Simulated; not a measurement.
A first try at a comparison of functionals at one structure of ZnBi3, space group Pm-3m, using the program through its Python package.

Run as a notebook:

In [1]:
```python
import dft as az
```

In [2]:
```python
structure = (
    az.Lattice.of((4.873164, 0.0, 0.0), (0.0, 4.873164, 0.0), (0.0, 0.0, 4.873164))
    .atom("Zn", (0.0, 0.0, 0.0))
    .atom("Bi", (0.0, 0.5, 0.5))
    .atom("Bi", (0.5, 0.0, 0.5))
    .atom("Bi", (0.5, 0.5, 0.0))
)

calc = structure.calculation()
calc = calc.pseudopotentials("paw")
calc = calc.basis(18 * az.Ha)
calc = calc.kpoints(mesh=(5, 5, 5))
calc = calc.occupations("cold", width=0.15)
calc = calc.correlation("mp2")
calc = calc.stress()
```

In [3]:
```python
rows = []
for value in ["rpbe", "pbesol", "blyp"]:
    summary = calc.functional(value).run(threads=1, backend="cpu").report
    rows.append((value, summary["free_energy_ev"] / len(summary["lattice"]["sites"]), summary["n_iterations"], sum(summary["stress_gpa"][i][i] for i in range(3)) / 3, summary["n_kpoints"]))
```
```text
Traceback (most recent call last):
  File "<cell 3>", line 3, in <module>
    summary = calc.functional(value).run(threads=1, backend="cpu").report
              ~~~~~~~~~~~~~~~~~~~~~~~~~~^^^^^^^^^^^^^^^^^^^^^^^^^^
  ...
dft.RefusalError: invalid value for `correlation`: it needs basis.gaussian or hamiltonian.integrals
```

Find the fault and give the corrected session.

The fault: a wavefunction method is asked of a plane-wave crystal. The correction:

```diff
--- before
+++ after
@@
 calc = calc.occupations("cold", width=0.15)
-calc = calc.correlation("mp2")
 calc = calc.stress()
```

The cells in order, each with its output:

(earlier cells as before)

```python
structure = (
    az.Lattice.of((4.873164, 0.0, 0.0), (0.0, 4.873164, 0.0), (0.0, 0.0, 4.873164))
    .atom("Zn", (0.0, 0.0, 0.0))
    .atom("Bi", (0.0, 0.5, 0.5))
    .atom("Bi", (0.5, 0.0, 0.5))
    .atom("Bi", (0.5, 0.5, 0.0))
)

calc = structure.calculation()
calc = calc.pseudopotentials("paw")
calc = calc.basis(18 * az.Ha)
calc = calc.kpoints(mesh=(5, 5, 5))
calc = calc.occupations("cold", width=0.15)
calc = calc.stress()
```

```python
rows = []
for value in ["rpbe", "pbesol", "blyp"]:
    summary = calc.functional(value).run(threads=1, backend="cpu").report
    rows.append((value, summary["free_energy_ev"] / len(summary["lattice"]["sites"]), summary["n_iterations"], sum(summary["stress_gpa"][i][i] for i in range(3)) / 3, summary["n_kpoints"]))
```

```python
print("  functional   F/atom (eV)    iterations       P (GPa)      k-points")
for row in rows:
    print(f"{str(row[0]):>12s}  {row[1]:12.5f}  {row[2]:12d}  {row[3]:12.3f}  {row[4]:12d}")
```

      functional   F/atom (eV)    iterations       P (GPa)      k-points
            rpbe  -10140.02327             6         1.460            10
          pbesol  -10001.53956             6        -2.786            10
            blyp  -10150.82956             7         3.998            10

Reading the output:
- BLYP can be off by several per cent in the lattices of metals, and by several GPa in the pressure at a fixed cell.
- The mesh is modest for a metal, so energies can be off by several to tens of meV an atom and pressures by half a GPa or more; differences at equal mesh fare better.
- Pressure is positive in compression.
- Spin-orbit coupling, which matters for elements this heavy, is left out.
- This cell is a computed structure, which may not be the phase found in nature.
- Total energies of different functionals can't be compared; pressures, moments and gaps at this one structure can.
- Run time: 7.3 s on 1 thread of Intel(R) Xeon(R) Processor @ 2.30GHz (shared host), peak memory 0.57 GiB.
